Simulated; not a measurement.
# TiHg: response to strain

Aim: deform TiHg (zz strain of -1 %) and compute stress, forces and field gradients with LAPW, PAW and all-electron datasets made for the crystal.

Computed with an electronic-structure code (DFT LDA, scalar-relativistic, unless a step's input says otherwise).

## Step 1: The structure to begin with

It takes space group P4/mmm (No. 123, tetragonal). Conventional cell: a = 3.009 Å, b = 3.009 Å, c = 4.041 Å, α = 90.00°, β = 90.00°, γ = 90.00°. Around Ti (site symmetry 4/mmm) lie 8 Hg at 2.93 Å and 4 Ti at 3.01 Å. Hg (site symmetry 4/mmm) is surrounded by 8 Ti at 2.93 Å and 4 Hg at 3.01 Å.

Coordinates:

```cif
data_structure
_symmetry_space_group_name_H-M 'P 1'
_symmetry_Int_Tables_number 1
_cell_length_a 3.0090
_cell_length_b 3.0090
_cell_length_c 4.0410
_cell_angle_alpha 90.000
_cell_angle_beta 90.000
_cell_angle_gamma 90.000
_cell_volume 36.59
loop_
_atom_site_label
_atom_site_type_symbol
_atom_site_fract_x
_atom_site_fract_y
_atom_site_fract_z
_atom_site_occupancy
Ti1 Ti 0.50000 0.50000 0.50000 1
Hg1 Hg 0.00000 0.00000 0.00000 1
```

Atoms are numbered in the order of the input: Ti1, Hg2.

## Step 2: After the deformation

Space group P4/mmm before, P4/mmm after.

## Step 3: All-electron LAPW

Contents of input.yaml:

```yaml
crystal:
  lattice:
    - [3.009, 0.0, 0.0]
    - [0.0, 3.009, 0.0]
    - [0.0, 0.0, 4.00059]
  atoms:
    - { symbol: Ti, position: [0.5, 0.5, 0.5] }
    - { symbol: Hg, position: [0.0, 0.0, 0.0] }
kpoints:
  mp_grid: { grid: [14, 14, 10] }
  band_path:
    path:
      - [0.0, 0.0, 0.0]
      - [0.0, 0.5, 0.0]
      - [0.5, 0.5, 0.0]
      - [0.0, 0.0, 0.0]
      - [0.0, 0.0, 0.5]
      - [0.0, 0.5, 0.5]
      - [0.5, 0.5, 0.5]
      - [0.0, 0.0, 0.5]
      - [0.0, 0.5, 0.0]
    npoints: 5
scf:
  occupations: { method: fermi_dirac, width: 0.08 }
hamiltonian:
  xc: lda
  pseudopotentials: { kind: all_electron, lapw: { basis_error: 0.001 } }
output:
  forces: true
  stress: true
  eigenvalues: true
```

Command:

```bash
dft run input.yaml --threads 1 --pin off --max-ram 3072MiB --backend cpu --events-out ev --progress --plain --runs-dir out
```

Standard output (excerpt; [...] marks lines left out):

```text
LAPW: plane waves up to 7.718 Å⁻¹, error target 1.0e-3 eV per atom; small_component_spin mean_spin; Ti in spheres of 1.420 Å, 12 of its electrons in bands, Dirac shells []; Hg in spheres of 1.500 Å, 34 of its electrons in bands, Dirac shells []
[...]
Pseudopotentials: kind: all_electron
Pseudopotential: Ti, LAPW, valence charge 12, Koelling and Harmon's equation, gaussian nucleus
Pseudopotential: Hg, LAPW, valence charge 34, Koelling and Harmon's equation, gaussian nucleus
Functional definition: SPW92
[...]
Crystal: 2 atoms, lattice volume = 36.222 Å³
Basis set: ecut = 226.9470216349191 eV, 285 PW (Γ), exchange–correlation at level 2
Bands: 28, of which v1, the nominal top of the filled ones, is band 23 counted from 1 (22 counted from 0)
Symmetry: 16 space group operations
Space group: P4/mmm (ITA 123), of the structure as read, at distance tolerance 3.3e-5 Å
k-points: 216 of 1960
[...]
SCF iter   1: F=—  HF=-556724.354902 eV  |F-HF|=—  |Δ(HF+E_count)|=         —  Δρ=3.79e-2  dr2=1.42e0  ethr=3.08e-3  ⟨swp⟩=2.0  Hψ=38036  notcnv=0
[...]
the basis was enlarged: its passes take 287.1 KiB over the memory plan, 1 of 1 planned eigensolver slots
[...]
SCF iter  11: F=-556723.434087 eV  HF=-556723.434087 eV  |F-HF|=9.80e-8  |Δ(HF+E_count)|=   1.11e-8  Δρ=7.62e-6  dr2=4.77e-8  ethr=2.27e-10  ⟨swp⟩=2.0  Hψ=18075  notcnv=0
[...]
NSCF: frozen V_eff on 41 k-points
SCF converged after 11 iterations
Free energy (F): -556723.434087 eV
[...]
E sigma→0 (E₀):  -556723.405631 eV
Entropy (-TS):   -0.056911 eV (-28.456 meV/atom)
Fermi energy:    18.686796 eV
[...]
--- Forces (eV/Å), atoms counted from 1 ---
  atom   1  Ti    -0.00000000    -0.00000000    -0.00000000
  atom   2  Hg    -0.00000000     0.00000000     0.00000000
[...]
--- Stress (GPa, compression-positive) ---
       -5.939072      -0.000000       0.000000
       -0.000000      -5.939072       0.000000
        0.000000       0.000000      -4.727642
  P = ⅓ Tr σ = -5.5353 GPa (-55.353 kbar)
--- Band table (eV; the first three rows and the last of 216) ---
[...]
```

It took 38 s on 1 thread of Intel Xeon 6975P-C (Granite Rapids), shared host; peak memory 0.77 GiB.

In short: pressure -5.54 GPa; no gap.

## Step 4: Frozen-core PAW

Contents of input.yaml:

```yaml
crystal:
  lattice:
    - [3.009, 0.0, 0.0]
    - [0.0, 3.009, 0.0]
    - [0.0, 0.0, 4.00059]
  atoms:
    - { symbol: Ti, position: [0.5, 0.5, 0.5] }
    - { symbol: Hg, position: [0.0, 0.0, 0.0] }
kpoints:
  mp_grid: { grid: [14, 14, 10] }
scf:
  occupations: { method: fermi_dirac, width: 0.08 }
hamiltonian:
  xc: lda
  pseudopotentials: { kind: paw }
output:
  forces: true
  stress: true
  eigenvalues: true
  efg: { contact_densities: true }
  write_density: true
  write_potential: true
  elf: true
  volumetric_format: npy
```

Command:

```bash
dft run input.yaml --threads 1 --pin off --max-ram 3072MiB --backend cpu --events-out ev --progress --plain --runs-dir out
```

Standard output (excerpt; [...] marks lines left out):

```text
Hg: output.efg is read without spin–orbit coupling, which moves field gradients at and beside such atoms by some per cent and up to a factor of two; PAW files take it under magnetization.noncollinear and magnetization.spin_orbit
[...]
Pseudopotentials: kind: paw
Pseudopotential: Ti, paw, valence charge 12, recommended cutoff 420 eV (normal)
Pseudopotential: Hg, paw, valence charge 20, recommended cutoff 420 eV (normal)
[... 1 set-up line as earlier in the session ...]
[...]
Crystal: 2 atoms, lattice volume = 36.222 Å³
Basis set: ecut = 420 eV, 693 PW (Γ)
Bands: 20, of which v1, the nominal top of the filled ones, is band 16 counted from 1 (15 counted from 0)
[... 2 set-up lines as earlier in the session ...]
k-points: 216 of 1960
[...]
  atom   2  Hg     0.00000000     0.00000000     0.00000000
[...]
--- Stress (GPa, compression-positive) ---
       -5.945364      -0.000000       0.000000
       -0.000000      -5.945364       0.000000
        0.000000       0.000000      -4.736675
  P = ⅓ Tr σ = -5.5425 GPa (-55.425 kbar)
--- PAW observables at the nuclei: V_zz in 10²¹ V/m², potentials from the cell's mean, atoms counted from 1 ---
  atom   1  Ti V_zz =    +2.765616   η = 0.0000   by run symmetry: allowed
            electrostatic potential = -2535.707840 V   contact ρ = 56417.379548 e/Å³
  atom   2  Hg V_zz =   -20.138058   η = 0.0000   by run symmetry: allowed
            electrostatic potential = -16796.309350 V   contact ρ = 14075577.382070 e/Å³
--- Band table (eV; the first three rows and the last of 216) ---
  k-point 0: bands = ["-99.1630", "-47.4286", "-47.4079", "-47.4079", "-40.0180", "-16.7088", "-16.3795", "-16.3795", "6.9920", "7.8701", "8.3495", "9.4335", "9.4335", "9.9176", "16.0039", "16.1878", "17.8229", "18.4091", "18.4091", "18.8993"]
[...]
```

Run time: 7.2 s. Hardware: 1 thread of Intel Xeon 6975P-C (Granite Rapids), shared host; peak memory 0.53 GiB.

Read from it: pressure -5.54 GPa; no gap; Vzz Ti1 2.77 (η = 0.00), Hg2 -20.14 (η = 0.00) (10²¹ V/m²).

Density in a lattice plane of the grid's cell (edges 3.01 and 4.00 Å, at 0.000 of the third edge), which holds Hg.

Ten even steps from '0' (0.13 e/Å³) to '9' (17.47 e/Å³):
```
876421000000012467
654210000000001245
332100000000000123
110000000000000001
000000000000000000
000000000000000000
000000000000000000
000000000000000000
000000000000000000
000000000000000000
000000000000000000
000000000000000000
000000000000000000
000000000000000000
000000000000000000
110000000000000001
332100000000000123
654210000000001245
876421000000012467
996421000000012469
```
Columns run along the first of these edges and rows up along the second, over one cell in 18 and 20 even steps from the bottom left corner. Atoms in the plane (fractional): Hg at (0.00, 0.00).

ELF in the same plane.

Ten even steps from '0' (0.21) to '9' (0.79):
```
876543200000234567
665432100000123456
544322111011122344
333221111111112233
222112222222221122
111222222222222211
222222222222222222
222222221112222222
222221111111112222
222211111111111222
222221111111112222
222222221112222222
222222222222222222
111222222222222211
222112222222221122
333221111111112233
544322111011122344
665432100000123456
876543200000234567
987543200000234578
```
Columns run along the first of these edges and rows up along the second, over one cell in 18 and 20 even steps from the bottom left corner. Atoms in the plane (fractional): Hg at (0.00, 0.00).

Both are smooth fields of the valence electrons: close to the nuclei they are not physical.

## Step 5: Datasets made for this crystal

Changes to input.yaml since step 4:

```diff
@@ -14,3 +14,3 @@
   xc: lda
-  pseudopotentials: { kind: paw }
+  pseudopotentials: { kind: all_electron, datasets: crystal }
 output:
@@ -20,5 +20 @@
   efg: { contact_densities: true }
-  write_density: true
-  write_potential: true
-  elf: true
-  volumetric_format: npy
```

Command:

```bash
dft run input.yaml --threads 1 --pin off --max-ram 3072MiB --backend cpu --events-out ev --progress --plain --runs-dir out
```

Standard output (excerpt; [...] marks lines left out):

```text
[...]
band count auto-derived: 21 (N_el = 32.0; filled up to band 16; 20 by the electrons, moments and atoms)
Hg: output.efg is read without spin–orbit coupling, which moves field gradients at and beside such atoms by some per cent and up to a factor of two; PAW files take it under magnetization.noncollinear and magnetization.spin_orbit
[...]
[... 1 set-up line as earlier in the session ...]
Pseudopotential: Ti, paw, valence charge 12, recommended cutoff 260 eV (normal), Koelling and Harmon's equation, gaussian nucleus
Pseudopotential: Hg, paw, valence charge 20, recommended cutoff 260 eV (normal), Koelling and Harmon's equation, gaussian nucleus
[... 1 set-up line as earlier in the session ...]
[...]
Crystal: 2 atoms, lattice volume = 36.222 Å³
Basis set: ecut = 260 eV, 351 PW (Γ)
Bands: 21, of which v1, the nominal top of the filled ones, is band 16 counted from 1 (15 counted from 0)
[...]
  atom   1  Ti     0.00000000    -0.00000000    -0.00000000
  atom   2  Hg    -0.00000000     0.00000000     0.00000000
[...]
--- Stress (GPa, compression-positive) ---
       -5.936238      -0.000000       0.000000
       -0.000000      -5.936238       0.000000
        0.000000       0.000000      -4.725425
  P = ⅓ Tr σ = -5.5326 GPa (-55.326 kbar)
--- PAW observables at the nuclei: V_zz in 10²¹ V/m², potentials from the cell's mean, atoms counted from 1 ---
  atom   1  Ti V_zz =    +2.901575   η = 0.0000   by run symmetry: allowed
            electrostatic potential = -2532.687743 V   contact ρ = 56463.906639 e/Å³
  atom   2  Hg V_zz =   -20.192858   η = -0.0000   by run symmetry: allowed
            electrostatic potential = -16789.561197 V   contact ρ = 14066339.880899 e/Å³
--- Band table (eV; the first three rows and the last of 216) ---
  k-point 0: bands = ["-96.8906", "-45.1735", "-45.1523", "-45.1523", "-37.7667", "-14.4598", "-14.1325", "-14.1325", "9.2315", "10.1095", "10.5887", "11.6749", "11.6749", "12.1593", "18.2435", "18.4290", "20.0636", "20.6514", "20.6514"]
[...]
```

It took 21 s on 1 thread of Intel Xeon 6975P-C (Granite Rapids), shared host; peak memory 0.76 GiB.

In short: pressure -5.53 GPa; no gap; Vzz Ti1 2.90 (η = 0.00), Hg2 -20.19 (η = 0.00) (10²¹ V/m²).

## Step 6: Side by side

Stress (GPa, compression positive):

```
          method     xx     yy     zz    yz    xz    xy
            LAPW  -5.94  -5.94  -4.73  0.00  0.00  0.00
             PAW  -5.95  -5.95  -4.74  0.00  0.00  0.00
crystal datasets  -5.94  -5.94  -4.73  0.00  0.00  0.00
```

| method | pressure (GPa) | Vzz Ti1 (10²¹ V/m²) | Vzz Hg2 (10²¹ V/m²) | SCF cycles, all passes |
| --- | --- | --- | --- | --- |
| LAPW | -5.54 | – | – | 11 |
| PAW | -5.54 | 2.77 | -20.14 | 7 |
| crystal datasets | -5.53 | 2.90 | -20.19 | 12 |

## Step 7: Results

| quantity | value |
| --- | --- |
| pressure | LAPW -5.54, PAW -5.54, crystal datasets -5.53 GPa |
| largest shear or deviatoric stress (LAPW) | 0.81 GPa |

In words: The largest part of the stress beyond the pressure is 0.81 GPa in size, in the zz component; the atoms are carried along and not relaxed. No run of the undeformed cell stands beside it, so the pressure holds what the given cell had before the change. PAW: stress within 0.01 GPa of LAPW. Crystal datasets: stress within 0.01 GPa of LAPW. Spin-orbit coupling is left out, though the cell holds Hg; in elements this heavy it can shift bands and gaps by tenths of an eV.
